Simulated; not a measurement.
**Searching the electronic states of FeSe2**

Is FeSe2 magnetic at this level, in which order, and do all starts find it? Single-point runs from several starts follow. The cell (6 atoms) is FeSe₂ in the measured crystal structure (space group Pnnm). Source: COD entry 9017437, which need not be the ambient phase.

Computed with an electronic-structure code (DFT PBE, PAW, plane waves, scalar-relativistic, unless a step's input says otherwise).

## Step 1: The system as given

It takes space group Pnnm (No. 58, orthorhombic). The conventional cell has a = 4.789 Å, b = 5.777 Å, c = 3.579 Å, α = 90.00°, β = 90.00°, γ = 90.00°. Fe (site symmetry 2/m) has 6 Se at 2.36 to 2.38 Å as nearest neighbours. Se (site symmetry m) has 3 Fe at 2.36 to 2.38 Å and 1 Se at 2.54 Å as nearest neighbours.

Coordinates:

```cif
data_structure
_symmetry_space_group_name_H-M 'P 1'
_symmetry_Int_Tables_number 1
_cell_length_a 4.7893
_cell_length_b 5.7775
_cell_length_c 3.5795
_cell_angle_alpha 90.000
_cell_angle_beta 90.000
_cell_angle_gamma 90.000
_cell_volume 99.05
loop_
_atom_site_label
_atom_site_type_symbol
_atom_site_fract_x
_atom_site_fract_y
_atom_site_fract_z
_atom_site_occupancy
Fe1 Fe 0.00000 0.00000 0.00000 1
Fe2 Fe 0.50000 0.50000 0.50000 1
Se1 Se 0.21350 0.36910 0.00000 1
Se2 Se 0.78650 0.63090 0.00000 1
Se3 Se 0.71350 0.13090 0.50000 1
Se4 Se 0.28650 0.86910 0.50000 1
```

Labels such as Se6 number the atoms in the order of the input file.

First come: parallel moments, plain SCF; opposed moments +-, plain SCF; no spin polarisation; spin on, no moments given (the program may seed its own), plain SCF. What is tried next depends on their ends.

“Plain SCF” means no search for lower states. Ends within 0.2 meV/atom and 0.1 μB count as one state.

The total moment includes the space between the atomic spheres.

## Step 2: Parallel moments, plain SCF

Input file input.yaml:

```yaml
crystal:
  lattice:
    - [4.7893, 0.0, 0.0]
    - [0.0, 5.7775, 0.0]
    - [0.0, 0.0, 3.5795]
  atoms:
    - { symbol: Fe, position: [0.0, 0.0, 0.0], spin: 4.0 }
    - { symbol: Fe, position: [0.5, 0.5, 0.5], spin: 4.0 }
    - { symbol: Se, position: [0.2135, 0.3691, 0.0] }
    - { symbol: Se, position: [0.7865, 0.6309, 0.0] }
    - { symbol: Se, position: [0.7135, 0.1309, 0.5] }
    - { symbol: Se, position: [0.2865, 0.8691, 0.5] }
magnetization:
  spin_polarized: true
hamiltonian:
  xc: pbe
  pseudopotentials: { kind: paw }
basis:
  ecutwfc: 420
kpoints:
  mp_grid: { grid: [5, 4, 6] }
scf:
  occupations: { method: fermi_dirac, width: 0.03 }
  lower_state_search: "off"
output:
  forces: true
  stress: true
```

Log, cut to the lines that bear on the results:

```text
[...]
Pseudopotentials: kind: paw
Pseudopotential: Fe, paw, valence charge 16, recommended cutoff 420 eV (normal), Fe.paw
Pseudopotential: Se, paw, valence charge 16, recommended cutoff 420 eV (normal), Se.paw
Functional definition: PBE
[...]
Crystal: 6 atoms, lattice volume = 99.045 Å³
Basis set: ecut = 420 eV, 1917 PW (Γ), exchange–correlation on 72×80×48 points (8 copies of the dense FFT grid, shifted against one another)
Bands: 63, of which v1, the nominal top of the filled ones, is band 48 counted from 1 (47 counted from 0)
Symmetry: 8 space group operations
Space group: Pnnm (ITA 58), of the structure as read, at distance tolerance 4.6e-5 Å
Magnetic group: BNS 58.393 (UNI 491), of the structure as read, at distance tolerance 4.6e-5 Å
k-points: 36 of 120
[...]
Starting moments: Σ|m| = 8 μB on 2 of 6 sites
[...]
SCF iter   1: F=—  HF=-30845.811209 eV  |F-HF|=—  |Δ(HF+E_count)|=         —  Δρ=2.81e-1 (↑4.70e-2 ↓2.81e-1)  dr2=8.97e1  dr2_m=2.04e1  M=1.253 μB ∫|m|=2.643 μB  β_m=0.30  ethr=3.10e-3  ⟨swp⟩=5.9  Hψ=15851  notcnv=0  defer=14
[...]
spin=Collinear: Kerker preconditioning applied to the charge; magnetization (m = ρ↑ − ρ↓) channel mixes plain (no charge-response kernel on spin).
[...]
spin-set hold released at iteration 3 (the charge has settled, or the pull on large starting moments outlasts its swing): the magnetisation degrees of freedom join the quasi-Newton model from the next iteration; the mixer history was flushed
[...]
SCF iter  20: F=-30839.414201 eV  HF=-30839.414201 eV  |F-HF|=4.69e-10  |Δ(HF+E_count)|=  6.44e-10  Δρ=4.35e-7 (↑3.62e-7 ↓4.35e-7)  dr2=5.40e-10  dr2_m=6.09e-12  M=-0.000 μB ∫|m|=0.000 μB  ethr=2.44e-12  ⟨swp⟩=2.0  Hψ=10344  notcnv=0
WARN: the starting moments were not kept: the SCF closed with an absolute magnetisation of 3.7e-6 μB, where they sum to 8 μB in size (2 sites). That is at most 0.1 of that sum. Measured as dr2_m measures the in/out step, that magnetisation stands 3.2e-12 eV from none, at or under the [...]
SCF converged after 20 iterations
Magnetization: -0.0000 μB (48.0000 up, 48.0000 down)
Absolute magnetization: 0.0000 μB (∫|ρ↑−ρ↓|, with the PAW one-centre terms)
Spin contamination: 0.0000 ħ² per cell (⟨S²⟩ above its minimum at these occupations)
Per-site moments (μB) at R_I (Å): [(-5.038515803343196e-7, 0.9755418958743682), (-5.038515803112427e-7, 0.9755418958743682), (1.3264383954494845e-7, 0.9755418958743682), (1.3264383965819328e-7, 0.9755418958743682), (1.3264383957024008e-7, 0.9755418958743683), (1.32643839410974e-7, [...]
Free energy (F): -30839.414201 eV
[...]
E sigma→0 (E₀):  -30839.414175 eV
Entropy (-TS):   -0.000052 eV (-0.009 meV/atom)
Fermi energy:    13.886610 eV
[...]
--- Forces (eV/Å), atoms counted from 1 ---
  atom   1  Fe     0.00000000    -0.00000000    -0.00000000
  atom   2  Fe     0.00000000     0.00000000     0.00000000
  atom   3  Se     0.23673357    -0.09462121    -0.00000000
  atom   4  Se    -0.23673357     0.09462121     0.00000000
  atom   5  Se     0.23673357     0.09462121     0.00000000
  atom   6  Se    -0.23673357    -0.09462121    -0.00000000
[...]
--- Stress (GPa, compression-positive) ---
        1.194625      -0.000000      -0.000000
       -0.000000       0.519381       0.000000
       -0.000000       0.000000       0.970466
  P = ⅓ Tr σ = 0.8948 GPa (8.948 kbar)
```

Wall time 26 s (2 threads of an Arm CPU, shared host); peak memory 0.59 GiB.

The state reached is non-magnetic, a gap of 0.34 eV on the k-mesh.

## Step 3: Opposed moments +-, plain SCF

input.yaml: that of step 2 with these lines changed.

```diff
@@ -7,3 +7,3 @@
     - { symbol: Fe, position: [0.0, 0.0, 0.0], spin: 4.0 }
-    - { symbol: Fe, position: [0.5, 0.5, 0.5], spin: 4.0 }
+    - { symbol: Fe, position: [0.5, 0.5, 0.5], spin: -4.0 }
     - { symbol: Se, position: [0.2135, 0.3691, 0.0] }
```

Log, cut to the lines that bear on the results:

```text
[... 12 lines as in an earlier run ...]
Symmetry: 4 space group operations
Space group: P2/m (ITA 10), of the structure as read, at distance tolerance 4.6e-5 Å
Magnetic group: BNS 58.397 (UNI 495), of the structure as read, at distance tolerance 4.6e-5 Å
k-points: 44 of 120
[... 6 lines as in an earlier run ...]
Starting moments: Σ|m| = 8 μB on 2 of 6 sites
Starting magnetic order: altermagnet, d-wave, planar spin-momentum locking; spin-degenerate planes through Γ normal to [0 1 0], [1 0 0] of the run's lattice
[... 2 lines as in an earlier run ...]
SCF iter   1: F=—  HF=-30845.869994 eV  |F-HF|=—  |Δ(HF+E_count)|=         —  Δρ=1.95e-1 (↑1.95e-1 ↓1.95e-1)  dr2=8.52e1  dr2_m=1.92e1  M=0.000 μB ∫|m|=2.541 μB  β_m=0.30  ethr=3.10e-3  ⟨swp⟩=5.9  Hψ=19773  notcnv=0  defer=14
[...]
[... 1 line as in an earlier run ...]
[...]
[... 1 line as in an earlier run ...]
[...]
SCF iter  19: F=-30839.414201 eV  HF=-30839.414201 eV  |F-HF|=2.77e-8  |Δ(HF+E_count)|=   7.16e-9  Δρ=2.61e-6 (↑2.59e-6 ↓2.61e-6)  dr2=3.06e-8  dr2_m=4.48e-11  M=0.000 μB ∫|m|=0.000 μB  ethr=1.04e-10  ⟨swp⟩=3.0  Hψ=13425  notcnv=0
WARN: the starting moments were not kept: the SCF closed with an absolute magnetisation of 1.1e-5 μB, where they sum to 8 μB in size (2 sites). That is at most 0.1 of that sum. Measured as dr2_m measures the in/out step, that magnetisation stands 4.1e-11 eV from none, at or under the [...]
SCF converged after 19 iterations
Magnetization: 0.0000 μB (48.0000 up, 48.0000 down)
Absolute magnetization: 0.0000 μB (∫|ρ↑−ρ↓|, with the PAW one-centre terms)
Spin contamination: 0.0000 ħ² per cell (⟨S²⟩ above its minimum at these occupations)
Per-site moments (μB) at R_I (Å): [(-1.9392697818769258e-6, 0.9755418958743682), (2.3378134472781174e-6, 0.9755418958743682), (-8.971332847983346e-8, 0.9755418958743682), (-8.971332837634677e-8, 0.9755418958743682), (-2.3150571593708037e-8, 0.9755418958743683), (-2.3150571522337566e-8, [...]
Free energy (F): -30839.414201 eV
[...]
E sigma→0 (E₀):  -30839.414175 eV
Entropy (-TS):   -0.000052 eV (-0.009 meV/atom)
Fermi energy:    13.886633 eV
[... 28 lines left out: energy terms, forces, stress ...]
```

Wall time 29 s (2 threads of an Arm CPU, shared host); peak memory 0.66 GiB.

The run ends in the same state as step 2 (non-magnetic); it took 19 iterations.

## Step 4: No spin polarisation

input.yaml: that of step 3 with these lines changed.

```diff
@@ -6,4 +6,4 @@
   atoms:
-    - { symbol: Fe, position: [0.0, 0.0, 0.0], spin: 4.0 }
-    - { symbol: Fe, position: [0.5, 0.5, 0.5], spin: -4.0 }
+    - { symbol: Fe, position: [0.0, 0.0, 0.0] }
+    - { symbol: Fe, position: [0.5, 0.5, 0.5] }
     - { symbol: Se, position: [0.2135, 0.3691, 0.0] }
@@ -12,4 +12,2 @@
     - { symbol: Se, position: [0.2865, 0.8691, 0.5] }
-magnetization:
-  spin_polarized: true
 hamiltonian:
```

Log, cut to the lines that bear on the results:

```text
[... 11 lines as in an earlier run ...]
Bands: 54, of which v1, the nominal top of the filled ones, is band 48 counted from 1 (47 counted from 0)
[... 8 lines as in an earlier run ...]
[...]
[... 2 lines as in an earlier run ...]
SCF iter   1: F=—  HF=-30839.415456 eV  |F-HF|=—  |Δ(HF+E_count)|=         —  Δρ=5.84e-3  dr2=8.98e-3  ethr=1.77e-3  ⟨swp⟩=6.1  Hψ=6654  notcnv=0
[...]
SCF iter   7: F=-30839.414201 eV  HF=-30839.414201 eV  |F-HF|=3.60e-9  |Δ(HF+E_count)|=   5.88e-8  Δρ=4.19e-6  dr2=2.03e-8  ethr=1.04e-10  ⟨swp⟩=4.6  Hψ=7248  notcnv=0
[...]
SCF converged after 7 iterations
Free energy (F): -30839.414201 eV
[...]
E sigma→0 (E₀):  -30839.414175 eV
Entropy (-TS):   -0.000052 eV (-0.009 meV/atom)
Fermi energy:    13.886615 eV
[... 28 lines left out: energy terms, forces, stress ...]
```

It took 5.8 s on 2 threads of an Arm CPU, shared host; peak memory 0.46 GiB.

The run ends in the same state as step 2 (non-magnetic); it took 7 iterations.

## Step 5: Spin on, no moments given (the program may seed its own), plain SCF

input.yaml: that of step 4 with these lines changed.

```diff
@@ -25 +25,3 @@
   stress: true
+magnetization:
+  spin_polarized: true
```

Log, cut to the lines that bear on the results:

```text
[... 11 lines as in an earlier run ...]
Bands: 58, of which v1, the nominal top of the filled ones, is band 48 counted from 1 (47 counted from 0)
[... 11 lines as in an earlier run ...]
SCF iter   1: F=—  HF=-30861.537262 eV  |F-HF|=—  |Δ(HF+E_count)|=         —  Δρ=2.02e-1 (↑2.02e-1 ↓2.02e-1)  dr2=1.87e2  dr2_m=0.00e0  M=0.000 μB ∫|m|=0.000 μB  β_m=0.30  ethr=3.10e-3  ⟨swp⟩=5.9  Hψ=6714  notcnv=0  defer=1
[...]
[... 1 line as in an earlier run ...]
[...]
spin=Collinear: Resta preconditioning applied to the charge; magnetization (m = ρ↑ − ρ↓) channel mixes plain (no charge-response kernel on spin).
[...]
SCF iter  19: F=-30839.414201 eV  HF=-30839.414201 eV  |F-HF|=7.91e-9  |Δ(HF+E_count)|=   2.40e-9  Δρ=3.45e-6 (↑3.45e-6 ↓3.45e-6)  dr2=4.51e-8  dr2_m=0.00e0  M=0.000 μB ∫|m|=0.000 μB  ethr=1.04e-10  ⟨swp⟩=3.0  Hψ=7750  notcnv=0
[...]
this state was not tested for a lower state beside it, because too few of the mixer's solves of this state at the end of the SCF gave a reading for the test (the SCF was short, the solves that were read can be of a state that the SCF has left, the mixer's history had been emptied shortly [...]
SCF converged after 19 iterations
Magnetization: 0.0000 μB (48.0000 up, 48.0000 down)
Absolute magnetization: 0.0000 μB (∫|ρ↑−ρ↓|)
Spin contamination: 0.0000 ħ² per cell (⟨S²⟩ above its minimum at these occupations)
Per-site moments (μB) at R_I (Å): [(0.0, 0.9755418958743682), (0.0, 0.9755418958743682), (0.0, 0.9755418958743682), (0.0, 0.9755418958743682), (0.0, 0.9755418958743683), (0.0, 0.9755418958743682)]
Free energy (F): -30839.414201 eV
[...]
E sigma→0 (E₀):  -30839.414175 eV
Entropy (-TS):   -0.000052 eV (-0.009 meV/atom)
Fermi energy:    13.886641 eV
[... 28 lines left out: energy terms, forces, stress ...]
```

Wall time 19 s (2 threads of an Arm CPU, shared host); peak memory 0.58 GiB.

Nothing new: the 19 iterations lead to the state found in step 2 (non-magnetic).

[end of part 1 of 2]
